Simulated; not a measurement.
# TaN: response to strain

Aim: deform TaN (equal xx and yy strain of +2 %) and compute stress, forces and field gradients with LAPW, PAW and all-electron datasets made for the crystal.

Program: an electronic-structure code. Level of theory: DFT PBEsol, scalar-relativistic. These are calculated values, not measurements.

### 1 The starting structure

Symmetry: P-6m2, No. 187, hexagonal system. The conventional cell has a = 2.938 Å, b = 2.938 Å, c = 2.883 Å, α = 90.00°, β = 90.00°, γ = 120.00°. Around Ta (site symmetry -6m2) lie 6 N at 2.23 Å. N (site symmetry -6m2) has 6 Ta at 2.23 Å as nearest neighbours.

Coordinates:

```cif
data_structure
_symmetry_space_group_name_H-M 'P-6m2'
_symmetry_Int_Tables_number 187
_cell_length_a 2.9380
_cell_length_b 2.9380
_cell_length_c 2.8830
_cell_angle_alpha 90.000
_cell_angle_beta 90.000
_cell_angle_gamma 120.000
_cell_volume 21.55
loop_
_atom_site_label
_atom_site_type_symbol
_atom_site_symmetry_multiplicity
_atom_site_Wyckoff_symbol
_atom_site_fract_x
_atom_site_fract_y
_atom_site_fract_z
_atom_site_occupancy
Ta1 Ta 1 b 0.00000 0.00000 0.50000 1
N1 N 1 e 0.66667 0.33333 0.00000 1
```

The file gives the conventional cell by its symmetry; the runs use the cell typed in the input.

Atoms are numbered in the order of the input: Ta1, N2.

### 2 After the deformation

Space group P-6m2 before, P-6m2 after.

### 3 All-electron LAPW

Contents of input.yaml:

```yaml
crystal:
  lattice:
    - [2.9967588356, 0.0, 0.0]
    - [-1.4983794178, 2.5952692806, 0.0]
    - [0.0, 0.0, 2.883]
  atoms:
    - { symbol: Ta, position: [0.3333333333, 0.6666666667, 0.5] }
    - { symbol: "N", position: [0.0, 0.0, 0.0] }
kpoints:
  mp_grid: { grid: [12, 12, 10] }
  band_path:
    path:
      - [0.0, 0.0, 0.0]
      - [0.5, 0.0, 0.0]
      - [0.3333333333, 0.3333333333, 0.0]
      - [0.0, 0.0, 0.0]
      - [0.0, 0.0, 0.5]
      - [0.5, 0.0, 0.5]
      - [0.3333333333, 0.3333333333, 0.5]
      - [0.0, 0.0, 0.5]
      - [0.5, 0.0, 0.5]
    npoints: 5
scf:
  occupations: { method: fermi_dirac, width: 0.02 }
hamiltonian:
  xc: pbesol
  pseudopotentials: { kind: all_electron, lapw: { basis_error: 0.0005 } }
output:
  forces: true
  stress: true
  eigenvalues: true
```

Command:

```
dft run input.yaml --threads 1 --pin off --max-ram 3072MiB --backend cpu --events-out ev --progress --plain --runs-dir out
```

The program printed, cut to the lines that bear on the results:

```text
LAPW: plane waves up to 9.831 Å⁻¹, error target 5.0e-4 eV per atom; small_component_spin mean_spin; N in spheres of 0.959 Å, 7 of its electrons in bands, Dirac shells []; Ta in spheres of 1.293 Å, 43 of its electrons in bands, Dirac shells []
[...]
Pseudopotentials: kind: all_electron
Pseudopotential: Ta, LAPW, valence charge 43, Koelling and Harmon's equation, gaussian nucleus
Pseudopotential: N, LAPW, valence charge 7, Koelling and Harmon's equation, gaussian nucleus
Functional definition: PBEsol
[...]
Crystal: 2 atoms, lattice volume = 22.422 Å³
Basis set: ecut = 368.197693048553 eV, 381 PW (Γ), exchange–correlation at level 2
Bands: 30, of which v1, the nominal top of the filled ones, is band 25 counted from 1 (24 counted from 0)
Symmetry: 12 space group operations
Space group: P-6m2 (ITA 187), of the structure as read, at distance tolerance 2.8e-5 Å
k-points: 114 of 1440 (time reversal used)
[...]
SCF iter   1: F=—  HF=-425931.866255 eV  |F-HF|=—  |Δ(HF+E_count)|=         —  Δρ=1.09e-1  dr2=3.12e0  ethr=6.24e-3  ⟨swp⟩=2.0  Hψ=21433  notcnv=0
[...]
the basis was enlarged: its passes take 2.1 MiB over the memory plan, 1 of 1 planned eigensolver slots
[...]
SCF iter   8: F=-425930.575694 eV  HF=-425930.575694 eV  |F-HF|=2.78e-8  |Δ(HF+E_count)|=   2.64e-7  Δρ=8.91e-6  dr2=2.04e-8  ethr=1.32e-9  ⟨swp⟩=2.3  Hψ=10294  notcnv=0
[...]
NSCF: frozen V_eff on 41 k-points
SCF converged after 8 iterations
Free energy (F): -425930.575694 eV
[...]
E sigma→0 (E₀):  -425930.575657 eV
Entropy (-TS):   -0.000074 eV (-0.037 meV/atom)
Fermi energy:    24.299665 eV
[...]
--- Forces (eV/Å), atoms counted from 1 ---
  atom   1  Ta     0.00000000    -0.00000000     0.00000000
  atom   2  N      0.00000000    -0.00000000    -0.00000000
[...]
--- Stress (GPa, compression-positive) ---
      -19.876602      -0.000000      -0.000000
       -0.000000     -19.876602       0.000000
       -0.000000       0.000000      -9.924757
  P = ⅓ Tr σ = -16.5593 GPa (-165.593 kbar)
--- Band table (eV; the first three rows and the last of 114) ---
[...]
```

Wall time 49 s (1 thread of Arm Neoverse V2, shared host); peak memory 0.48 GiB.

Result: pressure -16.56 GPa; no gap.

### 4 PAW on the default files

Contents of input.yaml:

```yaml
crystal:
  lattice:
    - [2.9967588356, 0.0, 0.0]
    - [-1.4983794178, 2.5952692806, 0.0]
    - [0.0, 0.0, 2.883]
  atoms:
    - { symbol: Ta, position: [0.3333333333, 0.6666666667, 0.5] }
    - { symbol: "N", position: [0.0, 0.0, 0.0] }
kpoints:
  mp_grid: { grid: [12, 12, 10] }
scf:
  occupations: { method: fermi_dirac, width: 0.02 }
hamiltonian:
  xc: pbesol
  pseudopotentials: { kind: paw }
output:
  forces: true
  stress: true
  eigenvalues: true
  efg: { contact_densities: true }
```

Command:

```
dft run input.yaml --threads 1 --pin off --max-ram 3072MiB --backend cpu --events-out ev --progress --plain --runs-dir out
```

The program printed, cut to the lines that bear on the results:

```text
Ta: output.efg is read without spin–orbit coupling, which moves field gradients at and beside such atoms by some per cent and up to a factor of two; PAW files take it under magnetization.noncollinear and magnetization.spin_orbit
[...]
Pseudopotentials: kind: paw
Pseudopotential: Ta, paw, valence charge 13, recommended cutoff 420 eV (normal)
Pseudopotential: N, paw, valence charge 5, recommended cutoff 420 eV (normal)
Functional definition: PBEsol
[...]
Crystal: 2 atoms, lattice volume = 22.422 Å³
Basis set: ecut = 420 eV, 405 PW (Γ), exchange–correlation on 48×48×40 points (8 copies of the dense FFT grid, shifted against one another)
Bands: 13, of which v1, the nominal top of the filled ones, is band 9 counted from 1 (8 counted from 0)
Symmetry: 12 space group operations
Space group: P-6m2 (ITA 187), of the structure as read, at distance tolerance 2.8e-5 Å
[...]
--- Forces (eV/Å), atoms counted from 1 ---
  atom   1  Ta     0.00000000    -0.00000000     0.00000000
  atom   2  N      0.00000000    -0.00000000     0.00000000
[...]
--- Stress (GPa, compression-positive) ---
      -20.061652      -0.000000      -0.000000
       -0.000000     -20.061652       0.000000
       -0.000000       0.000000     -10.109489
  P = ⅓ Tr σ = -16.7443 GPa (-167.443 kbar)
--- PAW observables at the nuclei: V_zz in 10²¹ V/m², potentials from the cell's mean, atoms counted from 1 ---
  atom   1  Ta V_zz =    +4.120778   η = 0.0000   by run symmetry: allowed
            electrostatic potential = -14499.824869 V   contact ρ = 8144131.853549 e/Å³
  atom   2  N  V_zz =    -0.216787   η = 0.0000   by run symmetry: allowed
            electrostatic potential = -527.796786 V   contact ρ = 1404.122051 e/Å³
--- Band table (eV; the first three rows and the last of 114) ---
  k-point 0: bands = ["-49.2734", "-15.5806", "-15.4077", "-15.4077", "1.7705", "14.6657", "14.6657", "15.2199", "16.4659", "20.9684", "22.7281", "22.7281", "23.0224"]
[...]
```

Wall time 4.7 s (1 thread of Arm Neoverse V2, shared host); peak memory 0.38 GiB.

In short: pressure -16.74 GPa; no gap; Vzz Ta1 4.12 (η = 0.00), N2 -0.22 (η = 0.00) (10²¹ V/m²).

### 5 Datasets made for this crystal

Edit input.yaml of step 4 so:

```diff
@@ -14,3 +14,3 @@
   xc: pbesol
-  pseudopotentials: { kind: paw }
+  pseudopotentials: { kind: all_electron, datasets: crystal }
 output:
```

Command:

```
dft run input.yaml --threads 1 --pin off --max-ram 3072MiB --backend cpu --events-out ev --progress --plain --runs-dir out
```

The program printed, cut to the lines that bear on the results:

```text
[...]
band count auto-derived: 22 (N_el = 32.0; filled up to band 16; 20 by the electrons, moments and atoms)
Ta: output.efg is read without spin–orbit coupling, which moves field gradients at and beside such atoms by some per cent and up to a factor of two; PAW files take it under magnetization.noncollinear and magnetization.spin_orbit
[...]
Pseudopotentials: kind: all_electron
Pseudopotential: Ta, paw, valence charge 27, recommended cutoff 460 eV (normal), Koelling and Harmon's equation, gaussian nucleus
Pseudopotential: N, paw, valence charge 5, recommended cutoff 460 eV (normal), Koelling and Harmon's equation, gaussian nucleus
Functional definition: PBEsol
[...]
Crystal: 2 atoms, lattice volume = 22.422 Å³
Basis set: ecut = 460 eV, 515 PW (Γ), exchange–correlation on 48×48×48 points (8 copies of the dense FFT grid, shifted against one another)
[...]
  atom   1  Ta     0.00000000    -0.00000000     0.00000000
  atom   2  N      0.00000000    -0.00000000     0.00000000
[...]
--- Stress (GPa, compression-positive) ---
      -19.876495      -0.000000      -0.000000
       -0.000000     -19.876495      -0.000000
       -0.000000      -0.000000      -9.924212
  P = ⅓ Tr σ = -16.5591 GPa (-165.591 kbar)
--- PAW observables at the nuclei: V_zz in 10²¹ V/m², potentials from the cell's mean, atoms counted from 1 ---
  atom   1  Ta V_zz =    +4.727109   η = 0.0000   by run symmetry: allowed
            electrostatic potential = -14496.964675 V   contact ρ = 8140151.956666 e/Å³
  atom   2  N  V_zz =    -0.224742   η = 0.0000   by run symmetry: allowed
            electrostatic potential = -527.047409 V   contact ρ = 1404.378651 e/Å³
--- Band table (eV; the first three rows and the last of 114) ---
  k-point 0: bands = ["-44.2679", "-10.5757", "-10.4088", "-10.4088", "3.9566", "3.9622", "3.9622", "3.9667", "3.9667", "3.9874", "4.0450", "6.8001", "19.6761", "19.6761", "20.2301", "21.4801", "25.9792", "27.7333", "27.7333", "28.0331"]
[...]
```

It took 24 s on 1 thread of Arm Neoverse V2, shared host; peak memory 0.73 GiB.

In short: pressure -16.56 GPa; no gap; Vzz Ta1 4.73 (η = 0.00), N2 -0.22 (η = 0.00) (10²¹ V/m²).

### 6 Side by side

Stress (GPa, compression positive):

```
          method      xx      yy      zz    yz    xz    xy
            LAPW  -19.88  -19.88   -9.92  0.00  0.00  0.00
             PAW  -20.06  -20.06  -10.11  0.00  0.00  0.00
crystal datasets  -19.88  -19.88   -9.92  0.00  0.00  0.00
```

| method | pressure (GPa) | Vzz Ta1 (10²¹ V/m²) | Vzz N2 (10²¹ V/m²) | SCF cycles, all passes |
| --- | --- | --- | --- | --- |
| LAPW | -16.56 | – | – | 8 |
| PAW | -16.74 | 4.12 | -0.22 | 6 |
| crystal datasets | -16.56 | 4.73 | -0.22 | 9 |

### 7 Outcome

```
                                 quantity                                                 value
                                 pressure  LAPW -16.56, PAW -16.74, crystal datasets -16.56 GPa
largest shear or deviatoric stress (LAPW)                                              6.63 GPa
```

What this shows: The largest part of the stress beyond the pressure is 6.63 GPa in size, in the zz component; the atoms are carried along and not relaxed. No run of the undeformed cell stands beside it, so the pressure holds what the given cell had before the change. PAW: stress within 0.19 GPa of LAPW. Crystal datasets: stress within 0.01 GPa of LAPW. Spin-orbit coupling is left out, though the cell holds Ta; in elements this heavy it can shift bands and gaps by tenths of an eV.
